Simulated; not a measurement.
# Te: stress in a strained cell, part 2 of 2

Aim: deform Te (zz strain of -3 %) and compute stress, forces and field gradients with LAPW, PAW and all-electron datasets made for the crystal.

DFT LDA; a database cell (COD). «Crystal datasets» are all-electron PAW datasets made for this crystal. Earlier steps stand in the parts before.

## (5) All-electron PAW on datasets made for the crystal

input.yaml

```yaml
crystal:
  lattice:
    - [4.2341, -2.3712, 0.0]
    - [4.2341, 2.3712, 0.0]
    - [-0.13045, 0.0, 3.8386295]
  atoms:
    - { symbol: Te, position: [0.676, 0.676, 0.675] }
    - { symbol: Te, position: [0.324, 0.324, 0.325] }
    - { symbol: Te, position: [0.0, 0.0, 0.0] }
kpoints:
  mp_grid: { grid: [8, 8, 8] }
scf:
  occupations: { method: fermi_dirac, width: 0.05 }
hamiltonian:
  xc: lda
  pseudopotentials: { kind: all_electron, datasets: crystal }
output:
  forces: true
  stress: true
  eigenvalues: true
  efg: { contact_densities: true }
```

On the command line:

```sh
$ dft run input.yaml --threads 1 --pin off --max-ram 6144MiB --backend cpu --events-out ev --progress --plain --runs-dir out
```

Standard output:

```text
hamiltonian.pseudopotentials.datasets: crystal makes datasets for this crystal and solves the spheres of its atoms anew in each pass: cutoff 160.0 eV, the density's 800.0 eV; for an error of 0.50 meV an atom under PBE, 1.5 meV for the cell; an energy difference from a run of another recipe may be off by several times the error for the cell, under r2SCAN by more, where some 0.1 meV an atom stays at smaller errors; Te in spheres of 1.376 Å, 6 of its electrons in bands, 10 on its site; only band paths and densities of states list, in semicore columns, the levels of the semicore shells that are solved separately: 4d of Te
Te: output.efg is read without spin–orbit coupling, which moves field gradients at and beside such atoms by some per cent and up to a factor of two; PAW files take it under magnetization.noncollinear and magnetization.spin_orbit
Engine: dft
Pseudopotentials: kind: all_electron
Pseudopotential: Te, paw, valence charge 16, recommended cutoff 160 eV (normal), Koelling and Harmon's equation, gaussian nucleus
Functional definition: SPW92
  exchange = slater_x
  correlation = pw_c
Crystal: 3 atoms, lattice volume = 77.079 Å³
Basis set: ecut = 160 eV, 355 PW (Γ)
Bands: 13, of which v1, the nominal top of the filled ones, is band 9 counted from 1 (8 counted from 0)
Symmetry: 4 space group operations
Space group: C2/m (ITA 12), of the structure as read, at distance tolerance 4.3e-5 Å
k-points: 150 of 512
Non-local potential: Te, projectors of the file, l = 0: 1, l = 1: 1
PAW form: soft (Blöchl's): semilocal exchange-correlation on the pseudo side does not see the compensation charge
PAW one-centre angular grid: Te, 110 points (default); XC on its mesh's 1857 points in the sphere
Initial density: superposition of atomic densities (neutral atoms: chi_scale 0, normalization atom)
Initial wavefunctions: pseudopotential atomic-orbital guess
Functional: x = slater, c = lda
iter 1 solved again at ethr=3.54e-4 eV; its pass at ethr=1.00e-1 eV (dr2=6.38e-2 eV) is discarded
SCF iter   1: F=—  HF=-554194.964701 eV  |F-HF|=—  |Δ(HF+E_count)|=         —  Δρ=1.04e-2  dr2=5.07e-2  ethr=3.54e-4  ⟨swp⟩=6.8  Hψ=14397  notcnv=1
preconditioner: auto → none  [metal: Δε(μ)=0.017 eV  Ē_g=8.634 eV  σ=0.050 eV  W_gap=0.08  n_scr=8 (ndim 8)  ℏωp=17.9 eV  f_vac=0.000  D(μ)=1.53/eV (n_scr^D=8)  sad-step TF]
SCF iter   2: F=—  HF=-554194.938299 eV  |F-HF|=—  |Δ(HF+E_count)|=   2.64e-2  Δρ=6.12e-3  dr2=1.76e-2  ethr=2.82e-4  ⟨swp⟩=2.3  Hψ=3884  notcnv=0  defer=35
iter 3 solved again at ethr=1.19e-6 eV; its pass at ethr=9.79e-5 eV (dr2=2.14e-4 eV) is discarded
SCF iter   3: F=—  HF=-554194.925978 eV  |F-HF|=—  |Δ(HF+E_count)|=   1.23e-2  Δρ=6.01e-4  dr2=2.03e-4  ethr=1.19e-6  ⟨swp⟩=2.6  Hψ=9197  notcnv=0  defer=19
SCF iter   4: F=—  HF=-554194.925867 eV  |F-HF|=—  |Δ(HF+E_count)|=   1.11e-4  Δρ=2.19e-4  dr2=6.64e-5  ethr=1.13e-6  ⟨swp⟩=2.8  Hψ=3596  notcnv=0  defer=11
SCF iter   5: F=—  HF=-554194.925901 eV  |F-HF|=—  |Δ(HF+E_count)|=   3.37e-5  Δρ=3.12e-4  dr2=2.22e-4  ethr=3.69e-7  ⟨swp⟩=3.1  Hψ=4727  notcnv=0  defer=6
SCF iter   6: F=—  HF=-554194.925838 eV  |F-HF|=—  |Δ(HF+E_count)|=   6.28e-5  Δρ=2.20e-5  dr2=5.44e-7  ethr=3.69e-7  ⟨swp⟩=3.0  Hψ=4477  notcnv=0  defer=3
SCF iter   7: F=—  HF=-554194.925838 eV  |F-HF|=—  |Δ(HF+E_count)|=   1.05e-7  Δρ=1.13e-5  dr2=1.55e-7  ethr=3.02e-9  ⟨swp⟩=3.1  Hψ=4689  notcnv=0  defer=2
SCF iter   8: F=-554194.925838 eV  HF=-554194.925838 eV  |F-HF|=5.36e-9  |Δ(HF+E_count)|=   5.70e-8  Δρ=2.66e-6  dr2=6.63e-9  ethr=8.61e-10  ⟨swp⟩=2.5  Hψ=3452  notcnv=0  defer=2
SCF 1 converged in 8 iterations: F = -554194.925840 eV  dr2 = 6.63e-9
  Residual-converged pass: ⟨swp⟩=3.2  Hψ=4666  notcnv=0  max |occ|·‖R‖ = 6.3e-6 eV (tolerance 6.5e-6 eV)  dr2=6.32e-9  dr2_onsite=4.26e-9  max |Δocc| = 2.7e-9
SCF converged after 8 iterations
Free energy (F): -554194.925840 eV
Harris-Foulkes:  -554194.925840 eV  (|F-HF|=5.36e-9)
Internal energy: -554194.913221 eV  (E = F + TS)
E sigma→0 (E₀):  -554194.919531 eV
Entropy (-TS):   -0.012620 eV (-4.207 meV/atom)
Past the cutoff: the bands carry plane waves up to 1.75 times it, of which those up to 1.5 times it add -0.000189 eV an atom, each by itself; the spheres take 0.000086 eV an atom off the energy for waves past 1.75 times it
By the cutoff:   a pressure is off by up to 0.005 GPa (1.2 times the spheres' own share and the shells' term, over an atom's volume, and 0.004 GPa: a bound that held against runs at twice the plane waves)
Past the cutoffs: a stress includes 0.0021 GPa for waves and charges beyond them, in addition to the slope of what the spheres take
In the spheres:  the bands' charges fall short by 9.3e-7 e at most (sound up to 1e-3), those of shells solved beside the bands by 3.3e-7 e (sound up to 5e-4)
Fermi energy:    15.472421 eV
--- Per-component energies (eV) ---
  The terms above E_closure are by the made datasets' own strengths, without shells solved beside the bands.
--- Forces (eV/Å), atoms counted from 1 ---
  atom   1  Te    -0.45956077     0.00000000    -0.19522764
  atom   2  Te     0.45956077     0.00000000     0.19522764
  atom   3  Te     0.00000000     0.00000000     0.00000000
  max |Σ_I F_I| component: 5.55e-17 eV/Å
--- Stress (GPa, compression-positive) ---
        5.821540       0.000000       1.191268
        0.000000       5.929736       0.000000
        1.191268       0.000000       8.212403
  P = ⅓ Tr σ = 6.6546 GPa (66.546 kbar)
  It holds what live shells' own plane waves past their cutoff add
--- PAW observables at the nuclei: V_zz in 10²¹ V/m², potentials from the cell's mean, atoms counted from 1 ---
  atom   1  Te V_zz =   -29.436981   η = 0.1858   by run symmetry: allowed
            electrostatic potential = -8647.638174 V   contact ρ = 1462818.001825 e/Å³
  atom   2  Te V_zz =   -29.436981   η = 0.1858   by run symmetry: allowed
            electrostatic potential = -8647.638174 V   contact ρ = 1462818.001825 e/Å³
  atom   3  Te V_zz =   -33.167231   η = 0.5738   by run symmetry: allowed
            electrostatic potential = -8647.610552 V   contact ρ = 1462820.347693 e/Å³
--- Band table (eV; the first three rows and the last of 150) ---
  k-point 0: bands = ["0.4170", "5.8076", "5.8402", "10.5957", "10.8480", "11.3904", "11.4113", "13.4398", "13.7455", "17.2269", "18.6631", "19.0059", "21.4184"]
  k-point 1: bands = ["0.5545", "5.2190", "6.3176", "10.6669", "10.9531", "11.5449", "11.5468", "12.4747", "14.5821", "16.5093", "17.9025", "18.2568", "20.5089"]
  k-point 2: bands = ["0.9608", "4.4199", "6.7688", "10.8499", "11.2222", "11.8114", "11.9630", "12.0822", "14.5221", "15.0843", "16.4478", "16.8089", "19.6035"]
  k-point 149: bands = ["3.3533", "3.8242", "4.1482", "8.4295", "11.4069", "11.4199", "11.4448", "11.5830", "16.8789", "17.1722", "17.6972", "18.0960", "22.2786"]
  guard bands above this table: 0 of the run's 13 bands, where the rule asks 2: the bands that hold charge and the lowest empty level above them stay in the table. A level can be missing at the table's top as with no guard band: raise scf.n_extra_bands
```

Wall time 6 s (1 thread of AMD EPYC 9R45 (Zen 5), shared host); peak memory 0.58 GiB.

This run gives: pressure 6.65 GPa; no gap; largest force 0.499 eV/Å; Vzz Te1 -29.44 (η = 0.19), Te3 -33.2 (η = 0.57) (10²¹ V/m²).

## (6) Stress and forces compared

Stress (GPa, compression positive):

```tsv
method	xx	yy	zz	yz	xz	xy
LAPW	5.82	5.93	8.22	0.00	1.19	0.00
PAW	5.78	5.89	8.19	0.00	1.19	0.00
crystal datasets	5.82	5.93	8.21	0.00	1.19	0.00
```

Forces (eV/Å):

```tsv
atom	LAPW x	LAPW y	LAPW z	PAW x	PAW y	PAW z	crystal datasets x	crystal datasets y	crystal datasets z
Te1	-0.459	0.000	-0.195	-0.460	0.000	-0.195	-0.460	0.000	-0.195
Te2	0.459	0.000	0.195	0.460	0.000	0.195	0.460	0.000	0.195
Te3	0.000	0.000	0.000	0.000	0.000	0.000	0.000	0.000	0.000
```

```
          method  pressure (GPa)  largest force (eV/Å)  Vzz Te1 (10²¹ V/m²)  Vzz Te3 (10²¹ V/m²)  SCF cycles, all passes
            LAPW            6.66                 0.499                    –                    –                       8
             PAW            6.62                 0.499               -29.40               -33.12                       7
crystal datasets            6.65                 0.499               -29.44               -33.17                       8
```

## (7) What came out

This closing draws on all 2 parts.

| quantity | value |
| --- | --- |
| pressure | LAPW 6.66, PAW 6.62, crystal datasets 6.65 GPa |
| largest shear or deviatoric stress (LAPW) | 1.56 GPa |

In words: The largest part of the stress beyond the pressure is 1.56 GPa in size, in the zz component; the atoms are carried along and not relaxed. No run of the undeformed cell stands beside it, so the pressure holds what the given cell had before the change. PAW: stress within 0.04 GPa of LAPW, forces within 1 meV/Å. Crystal datasets: stress within 0.01 GPa of LAPW, forces within 1 meV/Å. Spin-orbit coupling is left out, though the cell holds Te; in elements this heavy it can shift bands and gaps by tenths of an eV.
